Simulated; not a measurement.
# CH₄Cl₂SSi: single points with varied inputs, part 2 of 2

Gaussian basis; the settings change from run to run.

## 9. rPW86-PBE/cc-pVTZ

Set apart from the defaults: rVV10 dispersion.

The input, in.yaml:

```yaml
crystal:
  periodic: [false, false, false]
  atoms:
    - {symbol: C, position_ang: [-1.112098, 0.037907, 1.049268]}
    - {symbol: S, position_ang: [0.321690, 1.111880, 0.744887]}
    - {symbol: Si, position_ang: [1.166613, 0.139378, -0.912069]}
    - {symbol: Cl, position_ang: [1.679828, -1.795177, -0.477760]}
    - {symbol: Cl, position_ang: [-0.136476, 0.055039, -2.489822]}
    - {symbol: H, position_ang: [-1.781410, 0.036020, 0.190324]}
    - {symbol: H, position_ang: [-0.791430, -0.976031, 1.283572]}
    - {symbol: H, position_ang: [-1.630279, 0.459782, 1.909202]}
    - {symbol: H, position_ang: [2.372161, 0.884803, -1.314702]}
basis:
  gaussian: {orbitals: cc-pVTZ}
hamiltonian: {xc: {name: rPW86-PBE}, dispersion: rvv10}
output: {forces: true}
```

Command:

```bash
> dft run in.yaml --threads 2 --pin off --events-out ev --progress --plain --max-ram 32768MiB --backend cpu
```

The log of the run:

```text
Functional definition: rPW86-PBE+rVV10
  name "rPW86-PBE+rVV10"
  cite "Murray, Lee & Langreth, J. Chem. Theory Comput. 5, 2754 (2009) doi:10.1021/ct900365q"
  cite "Perdew, Burke & Ernzerhof, Phys. Rev. Lett. 77, 3865 (1996) doi:10.1103/PhysRevLett.77.3865"
  cite "Vydrov & Van Voorhis, J. Chem. Phys. 133, 244103 (2010) doi:10.1063/1.3521275"
  cite "Sabatini, Gorni & de Gironcoli, Phys. Rev. B 87, 041108(R) (2013) doi:10.1103/PhysRevB.87.041108"
  parent "pbe"
  exchange = rpw86_x
  correlation = pbe_c + rvv10(6.3, 0.0093)
1493 factors; their error is unknown
mean field evaluation 1: about -44892.5119 eV, gradient 5.6e1 eV
mean field evaluation 2: about -44881.5678 eV, gradient 7.9e1 eV
mean field evaluation 4: about -44899.6625 eV, gradient 4.4e0 eV
mean field evaluation 8: about -44899.7271 eV, gradient 1.4e-1 eV
mean field evaluation 16: about -44899.6651 eV, gradient 4.2e-4 eV
mean field -44899.66514420 eV, -1650.0322599632 hartree, gradient 5.5e-5 eV, S^2 0.000000; 0 other end points of the search recorded, 0 dependent functions left out
the calculation of the forces begins
reference -44899.66525472 eV, -1650.0322640246 hartree; 37, 37 occupied and 185, 185 virtual orbitals, 1493 factors
Total energy: -44899.66525472 eV, -1650.0322640246 hartree
Atom 0 at    -1.112098     0.037907     1.049268 Å, force    -0.340603    -0.224847     0.100414 eV/Å
Atom 1 at     0.321690     1.111880     0.744887 Å, force     0.246777     0.585574     0.316563 eV/Å
Atom 2 at     1.166613     0.139378    -0.912069 Å, force     0.343414     0.316000    -0.019357 eV/Å
Atom 3 at     1.679828    -1.795177    -0.477760 Å, force     0.178648    -0.628296     0.137081 eV/Å
Atom 4 at    -0.136476     0.055039    -2.489822 Å, force    -0.415839    -0.022493    -0.521672 eV/Å
Atom 5 at    -1.781410     0.036020     0.190324 Å, force    -0.087204    -0.015162    -0.084289 eV/Å
Atom 6 at    -0.791430    -0.976031     1.283572 Å, force     0.013978    -0.118201     0.027373 eV/Å
Atom 7 at    -1.630279     0.459782     1.909202 Å, force    -0.063653     0.025050     0.080515 eV/Å
Atom 8 at     2.372161     0.884803    -1.314702 Å, force     0.124483     0.082375    -0.036628 eV/Å
Dipole moment:    -0.191106     0.021281     0.191667 e Å
```

Run time: 14 s. Hardware: 2 threads, shared host.

Largest force 0.710 eV/Å, dipole 1.30 D.

## 10. B3LYP/6-31G

This run has atoms shaken by 0.15 Å, D3(BJ) dispersion, relativity set to scalar, the search for lower states set to off.

The input, in.yaml:

```yaml
crystal:
  periodic: [false, false, false]
  atoms:
    - {symbol: C, position_ang: [-1.050054, -0.063079, 0.969975]}
    - {symbol: S, position_ang: [0.357189, 1.071842, 0.696360]}
    - {symbol: Si, position_ang: [1.388635, 0.158257, -0.961246]}
    - {symbol: Cl, position_ang: [1.749989, -1.581666, -0.221002]}
    - {symbol: Cl, position_ang: [0.061823, -0.129816, -2.483356]}
    - {symbol: H, position_ang: [-1.764652, 0.070171, 0.121718]}
    - {symbol: H, position_ang: [-0.813871, -1.137872, 1.317663]}
    - {symbol: H, position_ang: [-1.332879, 0.438441, 1.751694]}
    - {symbol: H, position_ang: [2.582019, 0.859943, -1.191457]}
basis:
  gaussian: {orbitals: 6-31G}
hamiltonian: {xc: {name: B3LYP}, dispersion: d3bj, pseudopotentials: {relativity: scalar}}
scf: {lower_state_search: off}
```

Same command.

The log of the run:

```text
Functional definition: B3LYP
  name "B3LYP"
  cite "Stephens, Devlin, Chabalowski & Frisch, J. Phys. Chem. 98, 11623 (1994) doi:10.1021/j100096a001"
  cite "Becke, Phys. Rev. A 38, 3098 (1988) doi:10.1103/PhysRevA.38.3098"
  cite "Lee, Yang & Parr, Phys. Rev. B 37, 785 (1988) doi:10.1103/PhysRevB.37.785"
  cite "Vosko, Wilk & Nusair, Can. J. Phys. 58, 1200 (1980) doi:10.1139/p80-159"
  parameter a0 = 0.2
  parameter ax = 0.72
  parameter ac = 0.81
  exchange = (1 - a0 - ax)*slater_x + ax*b88_x + a0*exact_x
  correlation = (1 - ac)*vwn_rpa_c + ac*lyp_c
these checks for a lower state are left out or cut short: stability, starts, cluster_reference, orbital_swaps, neighbouring_geometries, increment
818 factors; integrals over basis functions are off by at most 2.0e-4 eV
mean field evaluation 1: about -44964.3950 eV, gradient 3.5e1 eV
mean field evaluation 2: about -44962.6683 eV, gradient 4.2e1 eV
mean field evaluation 4: about -44967.8017 eV, gradient 7.3e-1 eV
mean field evaluation 8: about -44967.9471 eV, gradient 1.1e-1 eV
mean field evaluation 16: about -44967.9471 eV, gradient 4.3e-6 eV
mean field -44967.94710541 eV, -1652.5415757544 hartree, gradient 4.4e-6 eV, S^2 0.000000; 0 other end points of the search recorded, 0 dependent functions left out
reference -44967.94735071 eV, -1652.5415847692 hartree; 37, 37 occupied and 32, 32 virtual orbitals, 818 factors
Total energy: -44968.53775729 eV, -1652.5632818106 hartree
Relativity: scalar
Checks for a lower state left out: stability, starts, cluster_reference, orbital_swaps, neighbouring_geometries, increment
```

Wall time 1.6 s (2 threads, shared host).

## 11. All runs side by side

```csv
level,charge,multiplicity,geometry,functions,energy (eV),time
r2SCANh/cc-pVTZ-DK,0,1,relaxed,222,-44986.296,19 s
wB97X-V/6-31++G**,0,1,relaxed,135,-44855.509,14 s
CCSD(T)/6-31++G**,0,1,relaxed,135,-44801.567,21 s
BHLYP/STO-3G,0,1,relaxed,45,-44368.483,1.2 s
PBE-QIDH/cc-pVDZ,0,1,scaled,106,-44836.071,11 s
r2SCAN50/aug-pcseg-2,0,1,relaxed,338,-44862.044,11 s
r2SCAN50/6-31G,0,1,shaken,69,-44845.823,4.3 s
rPW86-PBE/cc-pVTZ,0,1,relaxed,222,-44899.665,14 s
B3LYP/6-31G,0,1,shaken,69,-44968.538,1.6 s
```

## 12. What came out

This closing draws on all 2 parts.

| quantity | value |
| --- | --- |
| runs | 9 |
| quickest | BHLYP/STO-3G, 1.2 s |
| slowest | CCSD(T)/6-31++G**, 21 s |
| spread of total energies, same state and geometry | 617.8 eV |
| dipole, same state and geometry | 1.30 to 2.39 D |

What this shows: CCSD(T)/6-31++G** took 17 times as long as BHLYP/STO-3G. The jobs differ in tasks and options as well as level. The totals spread over 618 eV; they can't be compared across methods or bases. Some of these runs are scalar-relativistic and others not, which shifts the totals of all-electron atoms past neon by eV; core potentials, where a basis has them, take the core out of the total altogether. At the PBE0-D4/def2-TZVP geometry and in the same state, runs without warnings or point charges leave forces up to 2.12 eV/Å (BHLYP/STO-3G), against 15.6 eV/Å where the atoms were moved. At that geometry and state the dipole changes by 84 % between the lowest and highest value.

Hardware for the timed runs behind this: 2 threads (processor not recorded), plus one NVIDIA H100 GPU for one of the runs. Some GPUs were shared, and the program was a development build.
